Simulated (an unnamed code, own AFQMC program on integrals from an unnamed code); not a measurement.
# WH+ (septet): AFQMC on the coupled-cluster ladder, def2-TZVPP

Aim: compute WH+ (septet) with auxiliary-field quantum Monte Carlo on the same integrals as coupled cluster, and set the energies side by side.

Method: def2-TZVPP, frozen cores; program: unnamed code, Gaussian basis, and an in-house AFQMC program on its integrals; all values are calculated.

The runs, in order: PBE (unrestricted); r2SCAN (unrestricted); PBE0 (unrestricted); B3LYP (unrestricted); CCSD(T) on UHF; wB97M-V (unrestricted); B2PLYP (unrestricted); CCSDT(Q) on UHF; CCSD(T) on UHF; Phaseless AFQMC, CISD trial on UHF; Phaseless AFQMC, single-determinant trial on UHF; Free-projection AFQMC, CISD trial on UHF.

1 further run of the same task is left out (it didn't finish).

### Step 1. What is computed

The geometry is a PBE0/def2-TZVP stationary point (not a proven minimum). No spin-orbit coupling is included. Elements past krypton take def2 core potentials.

2 atoms, charge 1, spin multiplicity 7.

Atoms are counted from 1 here; the program's logs count them from 0.

Bond lengths: W1–H2 2.059 Å.

Coordinates:

```xyz
2
HW
W     0.00000    0.00000    0.00000
H     0.00000    0.00000    2.05900
```

### Step 2. PBE (unrestricted)

Contents of in.yaml:

```yaml
crystal:
  periodic: [false, false, false]
  atoms:
    - {symbol: W, position_ang: [0.000000, 0.000000, 0.000000]}
    - {symbol: H, position_ang: [0.000000, 0.000000, 2.059000]}
basis:
  gaussian: {orbitals: def2-TZVPP}
total_charge: 1
magnetization: {spin_polarized: true, initial_magnetization: 6}
hamiltonian: {xc: {name: PBE}}
output: {orbitals: {seedname: orbitals}}
```

Run with:

```bash
dft run in.yaml --threads 1 --pin off --events-out ev --progress --plain --max-ram 5632MiB --backend cpu
```

Standard output:

```text
Functional definition: PBE
  name "PBE"
  cite "Perdew, Burke & Ernzerhof, Phys. Rev. Lett. 77, 3865 (1996) doi:10.1103/PhysRevLett.77.3865"
  parent pbe
  parameter kappa = 0.804
  parameter beta = 0.06672455060314922
  exchange = pbe_x(kappa = kappa, mu = beta*pi^2/3)
  correlation = pbe_c(beta = beta)
394 factors; their error is unknown
mean field evaluation 1: about -1824.3863 eV, gradient 2.7e1 eV
mean field evaluation 2: about -1821.4901 eV, gradient 3.5e1 eV
mean field evaluation 4: about -1828.4248 eV, gradient 1.3e0 eV
mean field evaluation 8: about -1828.4277 eV, gradient 6.2e-3 eV
mean field evaluation 16: about -1826.4889 eV, gradient 6.6e0 eV
mean field -1828.42771859 eV, -67.1934793053 hartree, gradient 1.5e-5 eV, S^2 12.000670; 0 other end points of the search recorded, 0 dependent functions left out
reference -1828.42776080 eV, -67.1934808565 hartree; 10, 4 occupied and 60, 66 virtual orbitals, 394 factors
Total energy: -1828.42776080 eV, -67.1934808565 hartree
```

It took 1 s on 1 thread of AMD EPYC 7R13 (Zen 3), shared host; peak memory 1.6 GiB.

From the report: ⟨S²⟩ of the determinant 12.001 (pure septet: 12.00).

### Step 3. r2SCAN (unrestricted)

Changes to in.yaml since step 2:

```diff
@@ -9,3 +9,2 @@
 magnetization: {spin_polarized: true, initial_magnetization: 6}
-hamiltonian: {xc: {name: PBE}}
-output: {orbitals: {seedname: orbitals}}
+hamiltonian: {xc: {name: r2SCAN}}
```

The command is unchanged.

Standard output:

```text
Functional definition: r2SCAN
  name "r2SCAN"
  cite "Furness, Kaplan, Ning, Perdew & Sun, J. Phys. Chem. Lett. 11, 8208 (2020) doi:10.1021/acs.jpclett.0c02405"
  cite "Furness, Kaplan, Ning, Perdew & Sun, J. Phys. Chem. Lett. 11, 9248 (2020) doi:10.1021/acs.jpclett.0c03077"
  parent r2scan
  parameter k0 = 0.174
  parameter k1 = 0.065
  parameter a1 = 4.9479
  exchange = r2scan_x(k0 = k0, k1 = k1, a1 = a1)
  correlation = r2scan_c
394 factors; their error is unknown
mean field evaluation 1: about -1825.3311 eV, gradient 2.6e1 eV
mean field evaluation 2: about -1824.6152 eV, gradient 2.9e1 eV
mean field evaluation 4: about -1828.9415 eV, gradient 9.8e-1 eV
mean field evaluation 8: about -1828.9429 eV, gradient 9.6e-3 eV
mean field evaluation 16: about -1827.0923 eV, gradient 8.4e0 eV
mean field -1828.94286331 eV, -67.2124105245 hartree, gradient 8.9e-5 eV, S^2 12.001831; 0 other end points of the search recorded, 0 dependent functions left out
reference -1828.94287809 eV, -67.2124110679 hartree; 10, 4 occupied and 60, 66 virtual orbitals, 394 factors
Total energy: -1828.94287809 eV, -67.2124110679 hartree
```

It took 1.8 s on 1 thread of AMD EPYC 7R13 (Zen 3), shared host; peak memory 1.6 GiB.

From the report: ⟨S²⟩ of the determinant 12.002 (pure septet: 12.00).

### Step 4. PBE0 (unrestricted)

Changes to in.yaml since step 3:

```diff
@@ -9,2 +9,3 @@
 magnetization: {spin_polarized: true, initial_magnetization: 6}
-hamiltonian: {xc: {name: r2SCAN}}
+hamiltonian: {xc: {name: PBE0}}
+output: {orbitals: {seedname: orbitals}}
```

The command is unchanged.

Standard output:

```text
Functional definition: PBE0
  name "PBE0"
  cite "Adamo & Barone, J. Chem. Phys. 110, 6158 (1999) doi:10.1063/1.478522"
  cite "Perdew, Burke & Ernzerhof, Phys. Rev. Lett. 77, 3865 (1996) doi:10.1103/PhysRevLett.77.3865"
  parent pbe
  parameter a = 0.25
  parameter kappa = 0.804
  parameter beta = 0.06672455060314922
  exchange = (1 - a)*pbe_x(kappa = kappa, mu = beta*pi^2/3) + a*exact_x
  correlation = pbe_c(beta = beta)
459 factors; their error is unknown
mean field evaluation 1: about -1824.4731 eV, gradient 2.4e1 eV
mean field evaluation 2: about -1825.2801 eV, gradient 2.2e1 eV
mean field evaluation 4: about -1827.5643 eV, gradient 4.8e-1 eV
mean field evaluation 8: about -1827.5751 eV, gradient 8.0e-2 eV
mean field evaluation 16: about -1827.5752 eV, gradient 6.7e-6 eV
mean field -1827.57521823 eV, -67.1621504950 hartree, gradient 6.1e-6 eV, S^2 12.001256; 2 other end points of the search recorded, 0 dependent functions left out
reference -1827.57525003 eV, -67.1621516635 hartree; 10, 4 occupied and 60, 66 virtual orbitals, 459 factors
Total energy: -1827.57525003 eV, -67.1621516635 hartree
```

Wall time 1.3 s (1 thread of AMD EPYC 7R13 (Zen 3), shared host); peak memory 1.6 GiB.

From the report: ⟨S²⟩ of the determinant 12.001 (pure septet: 12.00).

### Step 5. B3LYP (unrestricted)

Changes to in.yaml since step 4:

```diff
@@ -9,3 +9,2 @@
 magnetization: {spin_polarized: true, initial_magnetization: 6}
-hamiltonian: {xc: {name: PBE0}}
-output: {orbitals: {seedname: orbitals}}
+hamiltonian: {xc: {name: B3LYP}}
```

Same command.

Standard output:

```text
Functional definition: B3LYP
  name "B3LYP"
  cite "Stephens, Devlin, Chabalowski & Frisch, J. Phys. Chem. 98, 11623 (1994) doi:10.1021/j100096a001"
  cite "Becke, Phys. Rev. A 38, 3098 (1988) doi:10.1103/PhysRevA.38.3098"
  cite "Lee, Yang & Parr, Phys. Rev. B 37, 785 (1988) doi:10.1103/PhysRevB.37.785"
  cite "Vosko, Wilk & Nusair, Can. J. Phys. 58, 1200 (1980) doi:10.1139/p80-159"
  parameter a0 = 0.2
  parameter ax = 0.72
  parameter ac = 0.81
  exchange = (1 - a0 - ax)*slater_x + ax*b88_x + a0*exact_x
  correlation = (1 - ac)*vwn_rpa_c + ac*lyp_c
439 factors; their error is unknown
mean field evaluation 1: about -1824.6378 eV, gradient 2.5e1 eV
mean field evaluation 2: about -1824.8921 eV, gradient 2.5e1 eV
mean field evaluation 4: about -1828.0098 eV, gradient 5.7e-1 eV
mean field evaluation 8: about -1828.0183 eV, gradient 1.7e-2 eV
mean field evaluation 16: about -1827.9236 eV, gradient 1.2e0 eV
mean field -1828.01827361 eV, -67.1784324799 hartree, gradient 1.8e-5 eV, S^2 12.000535; 2 other end points of the search recorded, 0 dependent functions left out
reference -1828.01847282 eV, -67.1784398007 hartree; 10, 4 occupied and 60, 66 virtual orbitals, 439 factors
Total energy: -1828.01847282 eV, -67.1784398007 hartree
```

Wall time 1.5 s (1 thread of AMD EPYC 7R13 (Zen 3), shared host); peak memory 1.6 GiB.

From the report: ⟨S²⟩ of the determinant 12.001 (pure septet: 12.00).

### Step 6. CCSD(T) on UHF

Changes to in.yaml since step 5:

```diff
@@ -9,2 +9,2 @@
 magnetization: {spin_polarized: true, initial_magnetization: 6}
-hamiltonian: {xc: {name: B3LYP}}
+correlation: {method: ccsd_t, electrons: outside_noble_gas, hamiltonian_folder: ham}
```

Run with:

```bash
dft run in.yaml --threads 1 --pin off --events-out ev --progress --plain --max-ram 16896MiB --backend cuda --devices 0, --max-vram 18GiB
```

Standard output:

```text
Functional definition: HF
  name "HF"
  cite "Fock, Z. Phys. 61, 126 (1930) doi:10.1007/BF01340294"
  parent pbe
  exchange = exact_x
  correlation = 0
441 factors; integrals over basis functions are off by at most 1.0e-3 eV
mean field evaluation 1: about -1810.7571 eV, gradient 1.6e1 eV
mean field evaluation 2: about -1810.7663 eV, gradient 1.6e1 eV
mean field evaluation 4: about -1812.4975 eV, gradient 1.8e0 eV
mean field evaluation 8: about -1812.5674 eV, gradient 1.6e-1 eV
mean field evaluation 16: about -1811.3171 eV, gradient 1.3e0 eV
mean field evaluation 32: about -1811.3493 eV, gradient 1.6e-3 eV
mean field evaluation 64: about -1811.3485 eV, gradient 3.3e-1 eV
mean field evaluation 96: about -1811.1877 eV, gradient 1.3e0 eV
mean field evaluation 128: about -1811.3493 eV, gradient 1.0e-2 eV
mean field evaluation 160: about -1811.2202 eV, gradient 1.1e-2 eV
mean field evaluation 192: about -1812.5679 eV, gradient 1.0e-2 eV
mean field evaluation 224: about -1811.3417 eV, gradient 9.7e-1 eV
mean field -1812.56790851 eV, -66.6106420351 hartree, gradient 2.2e-6 eV, S^2 12.004910; 11 other end points of the search recorded, 0 dependent functions left out
determinant -1812.56790851 eV, -66.6106420351 hartree, with singles and doubles -1814.38624589 eV, -66.6774647012 hartree
determinant -1811.34933913 eV, -66.5658604364 hartree, with singles and doubles -1812.95982945 eV, -66.6250448640 hartree
determinant -1811.22016651 eV, -66.5611134301 hartree, with singles and doubles -1812.81340333 eV, -66.6196638032 hartree
determinant -1811.02215719 eV, -66.5538367220 hartree, with singles and doubles -1812.74351392 eV, -66.6170954149 hartree
4 core orbitals not correlated: weight in the atoms' cores, before any rotation towards them, 0.999 or more for the frozen orbitals, at most 0.000 for the correlated occupied ones
reference -1812.56790851 eV, -66.6106420351 hartree; 6, 0 occupied and 60, 66 virtual orbitals, 441 factors
second order -1.57278360 eV of doubles, -0.00000000 eV of singles
cycle   1  -1.80780331 eV  change   -1.6e-1 eV  update   1.1e-2
cycle   2  -1.81192690 eV  change   -4.1e-3 eV  update   4.3e-3
cycle   3  -1.81427665 eV  change   -2.3e-3 eV  update   1.6e-3
cycle   4  -1.81497217 eV  change   -7.0e-4 eV  update   7.5e-4
cycle   5  -1.81502882 eV  change   -5.7e-5 eV  update   3.8e-4
cycle   6  -1.81508525 eV  change   -5.6e-5 eV  update   2.2e-4
cycle   7  -1.81509368 eV  change   -8.4e-6 eV  update   9.6e-5
cycle   8  -1.81510539 eV  change   -1.2e-5 eV  update   2.7e-5
cycle   9  -1.81511182 eV  change   -6.4e-6 eV  update   6.6e-6
cycle  10  -1.81511280 eV  change   -9.9e-7 eV  update   1.9e-6
perturbative correction -0.03558618 eV, -0.0013077680 hartree
Total energy: -1814.41860749 eV, -66.6786539683 hartree
```

Run time: 10 s. Hardware: 1 × NVIDIA H100 80GB HBM3 with 1 thread of AMD EPYC 7R13 (Zen 3), shared host; peak host memory 1.6 GiB.

From the report: ⟨S²⟩ of the determinant 12.005 (pure septet: 12.00); correlation -1.8507 eV; T1 0.017; largest double amplitude 0.03.

This run also writes the integrals to the folder ham.

### Step 7. wB97M-V (unrestricted)

Changes to in.yaml since step 6:

```diff
@@ -9,2 +9,3 @@
 magnetization: {spin_polarized: true, initial_magnetization: 6}
-correlation: {method: ccsd_t, electrons: outside_noble_gas, hamiltonian_folder: ham}
+hamiltonian: {xc: {name: wB97M-V}}
+output: {orbitals: {seedname: orbitals}}
```

Run with:

```bash
dft run in.yaml --threads 1 --pin off --events-out ev --progress --plain --max-ram 5632MiB --backend cpu
```

Standard output:

```text
Functional definition: wB97M-V
  name "wB97M-V"
  cite "Mardirossian & Head-Gordon, J. Chem. Phys. 144, 214110 (2016) doi:10.1063/1.4952647"
  cite "Becke, J. Chem. Phys. 107, 8554 (1997) doi:10.1063/1.475007"
  cite "Vydrov & Van Voorhis, J. Chem. Phys. 133, 244103 (2010) doi:10.1063/1.3521275"
  # Of w^i u^j: cxij and so on, Table III.
  parameter omega = 0.3/bohr
  parameter cx = 0.15
  parameter cx01 = 1.007
  parameter cx10 = 0.259
  parameter css00 = 0.443
  parameter css04 = -1.437
  parameter css10 = -4.535
  parameter css20 = -3.390
  parameter css43 = 4.278
  parameter cos00 = 1.000
  parameter cos10 = 1.358
  parameter cos20 = 2.924
  parameter cos21 = -8.812
  parameter cos60 = -1.390
  parameter cos61 = 9.142
  parameter b = 6.0
  parameter c = 0.01
  gx(w, u) = 1 - cx + cx01*u + cx10*w
  gss(w, u) = css00 + css04*u^4 + css10*w + css20*w^2 + css43*w^4*u^3
  gos(w, u) = cos00 + cos10*w + (cos20 + cos21*u)*w^2 + (cos60 + cos61*u)*w^6
  exchange = spin_sum(e_x_unif_sr(omega)*gx(b97_w, b97_u_x)) + cx*exact_x_sr(omega) + exact_x_lr(omega)
  correlation = spin_sum(e_c_pw_mod_same_spin*gss(b97_w, b97_u_same))
      + integral(e_c_pw_mod_opposite_spin*gos(b97_w_opposite, b97_u_opposite)) + vv10(b, c)
399 factors; their error is unknown
96 factors; integrals over basis functions are off by at most 4.3e-5 eV
mean field evaluation 1: about -1822.5435 eV, gradient 2.0e1 eV
mean field evaluation 2: about -1824.4294 eV, gradient 1.2e1 eV
mean field evaluation 4: about -1825.0155 eV, gradient 4.3e-1 eV
mean field evaluation 8: about -1825.0246 eV, gradient 5.3e-2 eV
mean field evaluation 16: about -1825.0249 eV, gradient 5.4e-5 eV
mean field -1825.02489737 eV, -67.0684279321 hartree, gradient 2.2e-5 eV, S^2 12.001767; 2 other end points of the search recorded, 0 dependent functions left out
reference -1825.02493571 eV, -67.0684293411 hartree; 10, 4 occupied and 60, 66 virtual orbitals, 399 factors
Total energy: -1825.02493571 eV, -67.0684293411 hartree
```

It took 6 s on 1 thread of AMD EPYC 7R13 (Zen 3), shared host; peak memory 1.6 GiB.

From the report: ⟨S²⟩ of the determinant 12.002 (pure septet: 12.00).

### Step 8. B2PLYP (unrestricted)

Changes to in.yaml since step 7:

```diff
@@ -9,3 +9,3 @@
 magnetization: {spin_polarized: true, initial_magnetization: 6}
-hamiltonian: {xc: {name: wB97M-V}}
-output: {orbitals: {seedname: orbitals}}
+hamiltonian: {xc: {name: B2PLYP}}
+correlation: {electrons: outside_noble_gas}
```

Same command.

Standard output:

```text
Functional definition: B2PLYP
  name "B2PLYP"
  cite "Grimme, J. Chem. Phys. 124, 034108 (2006) doi:10.1063/1.2148954"
  cite "Becke, Phys. Rev. A 38, 3098 (1988) doi:10.1103/PhysRevA.38.3098"
  cite "Lee, Yang & Parr, Phys. Rev. B 37, 785 (1988) doi:10.1103/PhysRevB.37.785"
  parameter a = 0.53
  parameter c = 0.27
  exchange = (1 - a)*b88_x + a*exact_x
  correlation = (1 - c)*lyp_c + c*(mp2_os + mp2_ss)
441 factors; integrals over basis functions are off by at most 1.0e-3 eV
mean field evaluation 1: about -1819.2102 eV, gradient 2.1e1 eV
mean field evaluation 2: about -1819.2178 eV, gradient 2.1e1 eV
mean field evaluation 4: about -1821.6107 eV, gradient 1.0e0 eV
mean field evaluation 8: about -1821.6331 eV, gradient 5.5e-2 eV
mean field evaluation 16: about -1821.6334 eV, gradient 1.9e-4 eV
mean field evaluation 32: about -1821.5028 eV, gradient 2.1e0 eV
mean field -1821.63338824 eV, -66.9437922702 hartree, gradient 8.5e-6 eV, S^2 12.001531; 6 other end points of the search recorded, 0 dependent functions left out
4 core orbitals not correlated: weight in the atoms' cores, before any rotation towards them, 1.000 or more for the frozen orbitals, at most 0.000 for the correlated occupied ones
reference -1821.63351476 eV, -66.9437969200 hartree; 6, 0 occupied and 60, 66 virtual orbitals, 441 factors
second order -1.91062337 eV of doubles, -0.00000000 eV of singles
Total energy: -1822.14938307 eV, -66.9627547307 hartree
```

Run time: 2.3 s. Hardware: 1 thread of AMD EPYC 7R13 (Zen 3), shared host; peak memory 1.6 GiB.

From the report: ⟨S²⟩ of the determinant 12.002 (pure septet: 12.00).

### Step 9. CCSDT(Q) on UHF

Changes to in.yaml since step 8:

```diff
@@ -9,3 +9,2 @@
 magnetization: {spin_polarized: true, initial_magnetization: 6}
-hamiltonian: {xc: {name: B2PLYP}}
-correlation: {electrons: outside_noble_gas}
+correlation: {method: ccsdt_q, electrons: outside_noble_gas}
```

Run with:

```bash
dft run in.yaml --threads 1 --pin off --events-out ev --progress --plain --max-ram 16896MiB --backend cuda --devices 0, --max-vram 18GiB
```

Standard output:

```text
Functional definition: HF
  name "HF"
  cite "Fock, Z. Phys. 61, 126 (1930) doi:10.1007/BF01340294"
  parent pbe
  exchange = exact_x
  correlation = 0
821 factors; integrals over basis functions are off by at most 2.0e-7 eV
mean field evaluation 1: about -1810.7571 eV, gradient 1.6e1 eV
mean field evaluation 2: about -1810.7663 eV, gradient 1.6e1 eV
mean field evaluation 4: about -1812.4975 eV, gradient 1.8e0 eV
mean field evaluation 8: about -1812.5674 eV, gradient 1.6e-1 eV
mean field evaluation 16: about -1811.3172 eV, gradient 1.3e0 eV
mean field evaluation 32: about -1811.3494 eV, gradient 1.6e-3 eV
mean field evaluation 64: about -1811.3485 eV, gradient 3.3e-1 eV
mean field evaluation 96: about -1811.1877 eV, gradient 1.3e0 eV
mean field evaluation 128: about -1811.3493 eV, gradient 1.0e-2 eV
mean field evaluation 160: about -1811.2202 eV, gradient 1.1e-2 eV
mean field evaluation 192: about -1812.5679 eV, gradient 1.0e-2 eV
mean field evaluation 224: about -1811.3417 eV, gradient 9.7e-1 eV
mean field -1812.56792130 eV, -66.6106425050 hartree, gradient 2.2e-6 eV, S^2 12.004910; 11 other end points of the search recorded, 0 dependent functions left out
determinant -1812.56792130 eV, -66.6106425050 hartree, with singles and doubles -1814.38625092 eV, -66.6774648861 hartree
determinant -1811.34935241 eV, -66.5658609243 hartree, with singles and doubles -1812.95983470 eV, -66.6250450570 hartree
determinant -1811.22018084 eV, -66.5611139568 hartree, with singles and doubles -1812.81341228 eV, -66.6196641324 hartree
determinant -1811.02216911 eV, -66.5538371600 hartree, with singles and doubles -1812.74351777 eV, -66.6170955565 hartree
4 core orbitals not correlated: weight in the atoms' cores, before any rotation towards them, 0.999 or more for the frozen orbitals, at most 0.000 for the correlated occupied ones
reference -1812.56792130 eV, -66.6106425050 hartree; 6, 0 occupied and 60, 66 virtual orbitals, 821 factors
second order -1.57277542 eV of doubles, -0.00000000 eV of singles
cycle   1  -1.75778531 eV  change   -1.9e-1 eV  update   3.4e-2
cycle   2  -1.85751818 eV  change   -1.0e-1 eV  update   1.6e-2
cycle   3  -1.85540380 eV  change    2.1e-3 eV  update   6.7e-3
cycle   4  -1.85480175 eV  change    6.0e-4 eV  update   3.9e-3
cycle   5  -1.85702032 eV  change   -2.2e-3 eV  update   2.7e-3
cycle   6  -1.85696887 eV  change    5.1e-5 eV  update   1.0e-3
cycle   7  -1.85714978 eV  change   -1.8e-4 eV  update   3.8e-4
cycle   8  -1.85696618 eV  change    1.8e-4 eV  update   1.4e-4
cycle   9  -1.85700601 eV  change   -4.0e-5 eV  update   4.2e-5
cycle  10  -1.85700994 eV  change   -3.9e-6 eV  update   1.3e-5
cycle  11  -1.85700814 eV  change    1.8e-6 eV  update   5.1e-6
cycle  12  -1.85700571 eV  change    2.4e-6 eV  update   2.0e-6
cycle  13  -1.85700542 eV  change    2.9e-7 eV  update   5.3e-7
perturbative correction -0.00052660 eV, -0.0000193520 hartree
Total energy: -1814.42545331 eV, -66.6789055474 hartree
```

Wall time 12 s (1 × NVIDIA H100 80GB HBM3 with 1 thread of AMD EPYC 7R13 (Zen 3), shared host); peak host memory 1.6 GiB.

From the report: ⟨S²⟩ of the determinant 12.005 (pure septet: 12.00); correlation -1.8575 eV; T1 0.018; largest double amplitude 0.03.

### Step 10. CCSD(T) on UHF

Contents of in.yaml:

```yaml
crystal:
  periodic: [false, false, false]
  atoms:
    - {symbol: W, position_ang: [0.000000, 0.000000, 0.000000]}
    - {symbol: H, position_ang: [0.000000, 0.000000, 2.059000]}
basis:
  gaussian: {orbitals: "def2-QZVPP.json"}
total_charge: 1
magnetization: {spin_polarized: true, initial_magnetization: 6}
correlation: {method: ccsd_t, electrons: outside_noble_gas}
```

Same command.

Standard output:

```text
Functional definition: HF
  name "HF"
  cite "Fock, Z. Phys. 61, 126 (1930) doi:10.1007/BF01340294"
  parent pbe
  exchange = exact_x
  correlation = 0
664 factors; integrals over basis functions are off by at most 1.3e-3 eV
mean field evaluation 1: about -1810.7671 eV, gradient 1.7e1 eV
mean field evaluation 2: about -1810.7727 eV, gradient 1.7e1 eV
mean field evaluation 4: about -1812.5344 eV, gradient 1.9e0 eV
mean field evaluation 8: about -1812.6058 eV, gradient 1.7e-1 eV
mean field evaluation 16: about -1811.3689 eV, gradient 1.4e0 eV
mean field evaluation 32: about -1811.4055 eV, gradient 4.1e-4 eV
mean field evaluation 64: about -1811.4055 eV, gradient 2.6e-5 eV
mean field evaluation 96: about -1811.4055 eV, gradient 3.0e-4 eV
mean field evaluation 128: about -1811.4053 eV, gradient 1.9e-1 eV
mean field evaluation 160: about -1811.2677 eV, gradient 8.6e-1 eV
mean field evaluation 192: about -1812.5766 eV, gradient 4.9e-1 eV
mean field evaluation 224: about -1811.2754 eV, gradient 1.3e-2 eV
mean field -1812.60645449 eV, -66.6120585738 hartree, gradient 2.4e-6 eV, S^2 12.004912; 13 other end points of the search recorded, 0 dependent functions left out
determinant -1812.60645449 eV, -66.6120585738 hartree, with singles and doubles -1814.51850762 eV, -66.6823252302 hartree
determinant -1811.40547008 eV, -66.5679232107 hartree, with singles and doubles -1813.10917424 eV, -66.6305331838 hartree
determinant -1811.27539296 eV, -66.5631429648 hartree, with singles and doubles -1812.96041992 eV, -66.6250665633 hartree
determinant -1811.07071596 eV, -66.5556212236 hartree, with singles and doubles -1812.88451322 eV, -66.6222770436 hartree
4 core orbitals not correlated: weight in the atoms' cores, before any rotation towards them, 0.999 or more for the frozen orbitals, at most 0.000 for the correlated occupied ones
reference -1812.60645449 eV, -66.6120585738 hartree; 6, 0 occupied and 101, 107 virtual orbitals, 664 factors
second order -1.66111146 eV of doubles, -0.00000000 eV of singles
cycle   1  -1.89357591 eV  change   -2.1e-1 eV  update   1.2e-2
cycle   2  -1.89855098 eV  change   -5.0e-3 eV  update   4.6e-3
cycle   3  -1.90108376 eV  change   -2.5e-3 eV  update   1.8e-3
cycle   4  -1.90201442 eV  change   -9.3e-4 eV  update   8.6e-4
cycle   5  -1.90210691 eV  change   -9.2e-5 eV  update   4.5e-4
cycle   6  -1.90216451 eV  change   -5.8e-5 eV  update   2.6e-4
cycle   7  -1.90216720 eV  change   -2.7e-6 eV  update   1.2e-4
cycle   8  -1.90217763 eV  change   -1.0e-5 eV  update   3.4e-5
cycle   9  -1.90218463 eV  change   -7.0e-6 eV  update   8.5e-6
cycle  10  -1.90218588 eV  change   -1.2e-6 eV  update   2.3e-6
perturbative correction -0.04293141 eV, -0.0015777003 hartree
Total energy: -1814.55157179 eV, -66.6835403159 hartree
```

Run time: 8.5 s. Hardware: 1 × NVIDIA H100 80GB HBM3 with 1 thread of AMD EPYC 7R13 (Zen 3), shared host; peak host memory 1.6 GiB.

From the report: ⟨S²⟩ of the determinant 12.005 (pure septet: 12.00); correlation -1.9451 eV; T1 0.017; largest double amplitude 0.02.

[end of part 1 of 2]
